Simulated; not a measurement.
# YN: a listed cell, distorted in several ways, part 2 of 2

How do energy, forces, pressure and gap of YN change under further strains and shifts, swapped elements, other functionals? Each case is one self-consistent run.

DFT PBE, scalar-relativistic, plane waves, PAW.

## (7) Substitution of an element, cell strained: N → P, first probe

What differs from the listed cell: P takes all sites of N, and lengths are scaled by 1.083 as a first guess of the size; strain xx, yy, zz, yz, xz, xy = -3.9, -3.9, -3.9, +0.0, +0.0, +0.0 %.

Input file input.yaml:

```yaml
crystal:
  lattice:
    - [0.0, 2.7562650509, 2.7562650509]
    - [2.7562650509, 0.0, 2.7562650509]
    - [2.7562650509, 2.7562650509, 0.0]
  atoms:
    - { symbol: "Y", position: [0.0, 0.0, 0.0] }
    - { symbol: P, position: [0.75, 0.75, 0.75] }
basis:
  ecutwfc: 420
kpoints:
  mp_grid: { grid: [6, 6, 6] }
hamiltonian:
  xc: pbe
scf:
  occupations: { method: gaussian, width: 0.1 }
output:
  forces: true
  stress: true
  eigenvalues: true
```

Run with:

```bash
> dft run input.yaml --threads 1 --pin off --max-ram 1331MiB --backend cpu --events-out ev --progress --plain --runs-dir out
```

Standard output (excerpt; [...] marks lines left out):

```text
Warning: RAYON_NUM_THREADS=1 ignored (pool sized by the plan → 1); use --threads N
[...]
Pseudopotentials: kind: paw
Pseudopotential: Y, paw, valence charge 11, recommended cutoff 420 eV (normal), Y.paw
Pseudopotential: P, paw, valence charge 5, recommended cutoff 420 eV (normal), P.paw
Functional definition: PBE
[...]
Crystal: 2 atoms, lattice volume = 41.879 Å³
Basis set: ecut = 420 eV, 869 PW (Γ), exchange–correlation on 54×54×54 points (8 copies of the dense FFT grid, shifted against one another)
Bands: 12, of which v1, the nominal top of the filled ones, is band 8 counted from 1 (7 counted from 0)
Symmetry: 24 space group operations
Space group: F-43m (ITA 216), of the structure as read, at distance tolerance 3.5e-5 Å
k-points: 16 of 216 (time reversal used)
[...]
SCF iter   1: F=—  HF=-4604.497497 eV  |F-HF|=—  |Δ(HF+E_count)|=         —  Δρ=4.52e-3  dr2=1.59e-2  ethr=1.77e-3  ⟨swp⟩=5.9  Hψ=1274  notcnv=0
[...]
SCF iter   6: F=-4604.492596 eV  HF=-4604.492596 eV  |F-HF|=3.00e-9  |Δ(HF+E_count)|=   3.95e-8  Δρ=4.09e-6  dr2=5.02e-9  ethr=2.75e-10  ⟨swp⟩=4.4  Hψ=1023  notcnv=0
[...]
SCF converged after 6 iterations
Free energy (F): -4604.492596 eV
[...]
E sigma→0 (E₀):  -4604.492596 eV
Fermi energy:    10.145511 eV
[...]
--- Forces (eV/Å), atoms counted from 1 ---
  atom   1  Y     -0.00000000     0.00000000     0.00000000
  atom   2  P     -0.00000000     0.00000000     0.00000000
[...]
--- Stress (GPa, compression-positive) ---
       44.579660      -0.000000      -0.000000
       -0.000000      44.579660       0.000000
       -0.000000       0.000000      44.579660
  P = ⅓ Tr σ = 44.5797 GPa (445.797 kbar)
--- Band table (eV; the first three rows and the last of 16) ---
  k-point 0: bands = ["-30.9263", "-11.0807", "-11.0807", "-11.0807", "-0.1892", "7.7811", "7.7811", "7.7811", "13.0535", "13.0535", "13.6559", "17.6771"]
[...]
```

It took 3.2 s on 1 thread of an x86-64 CPU, shared host; peak memory 0.3 GiB.

## (8) One element swapped, cell strained: N → P

input.yaml: that of step 7 with these lines changed.

```diff
@@ -11,3 +11,3 @@
 kpoints:
-  mp_grid: { grid: [6, 6, 6] }
+  mp_grid: { grid: [8, 8, 8] }
 hamiltonian:
@@ -15,3 +15,3 @@
 scf:
-  occupations: { method: gaussian, width: 0.1 }
+  occupations: { method: gaussian, width: 0.02 }
 output:
```

Run with:

```bash
> dft run input.yaml --threads 1 --pin off --max-ram 1331MiB --backend cpu --events-out ev --progress --plain --runs-dir out
```

Standard output (excerpt; [...] marks lines left out):

```text
Warning: RAYON_NUM_THREADS=1 ignored (pool sized by the plan → 1); use --threads N
[...]
Pseudopotentials: kind: paw
Pseudopotential: Y, paw, valence charge 11, recommended cutoff 420 eV (normal), Y.paw
Pseudopotential: P, paw, valence charge 5, recommended cutoff 420 eV (normal), P.paw
Functional definition: PBE
[...]
Crystal: 2 atoms, lattice volume = 41.879 Å³
Basis set: ecut = 420 eV, 869 PW (Γ), exchange–correlation on 54×54×54 points (8 copies of the dense FFT grid, shifted against one another)
Bands: 12, of which v1, the nominal top of the filled ones, is band 8 counted from 1 (7 counted from 0)
Symmetry: 24 space group operations
Space group: F-43m (ITA 216), of the structure as read, at distance tolerance 3.5e-5 Å
k-points: 29 of 512 (time reversal used)
[...]
SCF iter   1: F=—  HF=-4604.496457 eV  |F-HF|=—  |Δ(HF+E_count)|=         —  Δρ=4.56e-3  dr2=1.62e-2  ethr=1.77e-3  ⟨swp⟩=6.4  Hψ=2444  notcnv=0
[...]
SCF iter   6: F=-4604.491550 eV  HF=-4604.491550 eV  |F-HF|=1.32e-9  |Δ(HF+E_count)|=   3.53e-8  Δρ=2.49e-6  dr2=2.00e-9  ethr=2.11e-10  ⟨swp⟩=3.6  Hψ=1696  notcnv=0
[...]
SCF converged after 6 iterations
Free energy (F): -4604.491550 eV
[...]
E sigma→0 (E₀):  -4604.491550 eV
Fermi energy:    10.131708 eV
[...]
--- Forces (eV/Å), atoms counted from 1 ---
  atom   1  Y     -0.00000000     0.00000000     0.00000000
  atom   2  P     -0.00000000     0.00000000     0.00000000
[...]
--- Stress (GPa, compression-positive) ---
       44.619261      -0.000000      -0.000000
        0.000000      44.619261       0.000000
       -0.000000       0.000000      44.619261
  P = ⅓ Tr σ = 44.6193 GPa (446.193 kbar)
--- Band table (eV; the first three rows and the last of 29) ---
  k-point 0: bands = ["-30.9277", "-11.0820", "-11.0820", "-11.0820", "-0.1891", "7.7809", "7.7809", "7.7809", "13.0529", "13.0529", "13.6558", "17.6770"]
[...]
```

Run time: 4.1 s. Hardware: 1 thread of an x86-64 CPU, shared host; peak memory 0.32 GiB.

## (9) A distortion that keeps the symmetry

What differs from the listed cell: strain xx, yy, zz, yz, xz, xy = +1.6, +1.6, +1.6, +0.0, +0.0, +0.0 %.

Input file input.yaml:

```yaml
crystal:
  lattice:
    - [0.0, 2.6903344081, 2.6903344081]
    - [2.6903344081, 0.0, 2.6903344081]
    - [2.6903344081, 2.6903344081, 0.0]
  atoms:
    - { symbol: "Y", position: [0.0, 0.0, 0.0] }
    - { symbol: "N", position: [0.75, 0.75, 0.75] }
basis:
  ecutwfc: 420
kpoints:
  mp_grid: { grid: [10, 10, 10] }
hamiltonian:
  xc: pbe
scf:
  occupations: { method: gaussian, width: 0.02 }
output:
  forces: true
  stress: true
  eigenvalues: true
```

Run with:

```bash
> dft run input.yaml --threads 1 --pin off --max-ram 1331MiB --backend cpu --events-out ev --progress --plain --runs-dir out
```

Standard output (excerpt; [...] marks lines left out):

```text
Warning: RAYON_NUM_THREADS=1 ignored (pool sized by the plan → 1); use --threads N
[...]
Pseudopotentials: kind: paw
Pseudopotential: Y, paw, valence charge 11, recommended cutoff 420 eV (normal), Y.paw
Pseudopotential: N, paw, valence charge 5, recommended cutoff 420 eV (normal), N.paw
Functional definition: PBE
[...]
Crystal: 2 atoms, lattice volume = 38.945 Å³
Basis set: ecut = 420 eV, 749 PW (Γ), exchange–correlation on 54×54×54 points (8 copies of the dense FFT grid, shifted against one another)
Bands: 12, of which v1, the nominal top of the filled ones, is band 8 counted from 1 (7 counted from 0)
Symmetry: 24 space group operations
Space group: F-43m (ITA 216), of the structure as read, at distance tolerance 3.4e-5 Å
k-points: 47 of 1000 (time reversal used)
[...]
SCF iter   1: F=—  HF=-4235.541473 eV  |F-HF|=—  |Δ(HF+E_count)|=         —  Δρ=1.44e-3  dr2=8.32e-4  ethr=1.77e-3  ⟨swp⟩=6.3  Hψ=3053  notcnv=0
[...]
SCF iter   6: F=-4235.541361 eV  HF=-4235.541361 eV  |F-HF|=6.83e-10  |Δ(HF+E_count)|=   3.17e-8  Δρ=1.37e-6  dr2=1.02e-9  ethr=8.08e-11  ⟨swp⟩=2.0  Hψ=1866  notcnv=0
[...]
SCF converged after 6 iterations
Free energy (F): -4235.541361 eV
[...]
E sigma→0 (E₀):  -4235.541361 eV
Fermi energy:    8.633068 eV
[...]
--- Forces (eV/Å), atoms counted from 1 ---
  atom   1  Y     -0.00000000     0.00000000     0.00000000
  atom   2  N      0.00000000    -0.00000000     0.00000000
[...]
--- Stress (GPa, compression-positive) ---
       -5.764739       0.000000      -0.000000
       -0.000000      -5.764739       0.000000
       -0.000000       0.000000      -5.764739
  P = ⅓ Tr σ = -5.7647 GPa (-57.647 kbar)
--- Band table (eV; the first three rows and the last of 47) ---
  k-point 0: bands = ["-32.8387", "-12.7249", "-12.7249", "-12.7249", "-4.0143", "6.3062", "6.3062", "6.3062", "9.5901", "12.9341", "12.9341", "15.8678"]
[...]
```

Wall time 4.9 s (1 thread of an x86-64 CPU, shared host); peak memory 0.33 GiB.

## (10) A change within a subgroup

The change: strain xx, yy, zz, yz, xz, xy = +3.4, +3.4, +3.4, +1.0, +1.0, -1.0 %; atoms moved by 0.06 Å root mean square, at most 0.06 Å.

Input file input.yaml:

```yaml
crystal:
  lattice:
    - [0.0, 2.7645311719, 2.7645311719]
    - [2.7645311719, 0.0, 2.7645311719]
    - [2.7115713119, 2.7115713119, 0.05295986]
  atoms:
    - { symbol: "Y", position: [-0.0065409947, -0.0065409947, 0.019622984] }
    - { symbol: "N", position: [0.7565409947, 0.7565409947, 0.730377016] }
basis:
  ecutwfc: 420
kpoints:
  mp_grid: { grid: [10, 10, 10] }
hamiltonian:
  xc: pbe
scf:
  occupations: { method: gaussian, width: 0.02 }
output:
  forces: true
  stress: true
  eigenvalues: true
```

Run with:

```bash
> dft run input.yaml --threads 1 --pin off --max-ram 1331MiB --backend cpu --events-out ev --progress --plain --runs-dir out
```

Standard output (excerpt; [...] marks lines left out):

```text
Warning: RAYON_NUM_THREADS=1 ignored (pool sized by the plan → 1); use --threads N
[...]
Pseudopotentials: kind: paw
Pseudopotential: Y, paw, valence charge 11, recommended cutoff 420 eV (normal), Y.paw
Pseudopotential: N, paw, valence charge 5, recommended cutoff 420 eV (normal), N.paw
Functional definition: PBE
[...]
Crystal: 2 atoms, lattice volume = 41.042 Å³
Basis set: ecut = 420 eV, 827 PW (Γ), exchange–correlation on 54×54×54 points (8 copies of the dense FFT grid, shifted against one another)
Bands: 12, of which v1, the nominal top of the filled ones, is band 8 counted from 1 (7 counted from 0)
Symmetry: 6 space group operations
Space group: R3m (ITA 160), of the structure as read, at distance tolerance 3.4e-5 Å
k-points: 116 of 1000 (time reversal used)
[...]
SCF iter   1: F=—  HF=-4235.368615 eV  |F-HF|=—  |Δ(HF+E_count)|=         —  Δρ=1.53e-3  dr2=7.47e-4  ethr=1.77e-3  ⟨swp⟩=6.4  Hψ=7558  notcnv=0
[...]
SCF iter   6: F=-4235.368447 eV  HF=-4235.368447 eV  |F-HF|=1.63e-9  |Δ(HF+E_count)|=   3.24e-8  Δρ=2.12e-6  dr2=2.28e-9  ethr=3.55e-10  ⟨swp⟩=2.2  Hψ=4819  notcnv=0
[...]
SCF converged after 6 iterations
Free energy (F): -4235.368447 eV
[...]
E sigma→0 (E₀):  -4235.368447 eV
Fermi energy:    7.995898 eV
[...]
--- Forces (eV/Å), atoms counted from 1 ---
  atom   1  Y     -0.56975038    -0.56975038     0.56975038
  atom   2  N      0.56975985     0.56975985    -0.56975985
[...]
--- Stress (GPa, compression-positive) ---
       -8.689926       2.099260      -2.099260
        2.099260      -8.689926      -2.099260
       -2.099260      -2.099260      -8.689926
  P = ⅓ Tr σ = -8.6899 GPa (-86.899 kbar)
--- Band table (eV; the first three rows and the last of 116) ---
  k-point 0: bands = ["-33.5867", "-13.4966", "-13.4966", "-13.4683", "-4.4624", "5.8016", "5.8716", "5.8716", "8.8802", "12.1986", "12.1986", "14.7268"]
[...]
```

Wall time 9.8 s (1 thread of an x86-64 CPU, shared host); peak memory 0.38 GiB.

## (11) Results

What follows sums up all 2 parts.

| step | case | energy (meV/atom) | pressure (GPa) | largest force (eV/Å) | gap on the mesh (eV) |
| --- | --- | --- | --- | --- | --- |
| 2 | another functional, on a distorted cell: PBEsol | n/a | -8.5 | 0.00 | 1.83 |
| 4 | substitution of an element, cell strained: N → P | n/a | 10.3 | 0.00 | 1.46 |
| 5 | a distortion of lower symmetry | +0.0 | 3.0 | 0.49 | 2.04 |
| 6 | a distortion of lower symmetry | +26.1 | -8.0 | 0.00 | 1.81 |
| 8 | one element swapped, cell strained: N → P | n/a | 44.6 | 0.00 | 0.70 |
| 9 | a distortion that keeps the symmetry | +2.7 | -5.8 | 0.00 | 1.91 |
| 10 | a change within a subgroup | +89.1 | -8.7 | 0.99 | 1.77 |

Energies are counted from step 5, with the smearing taken to zero. Other atoms or functionals have another zero of energy (n/a). 

**Reading.** Among the distorted cells of the listed formula and level the largest force, 0.99 eV/Å, comes in step 10, shared by 2 atoms. The pressure is 3.0 GPa in the smallest cell and -8.7 GPa in the largest; between them shape and moved atoms count too. Among the distorted cells of the listed formula and level the gap runs from 1.77 eV to 2.04 eV.

These are semilocal Kohn-Sham gaps, which aren't the measured quantity. Such gaps usually fall short of the measured ones.
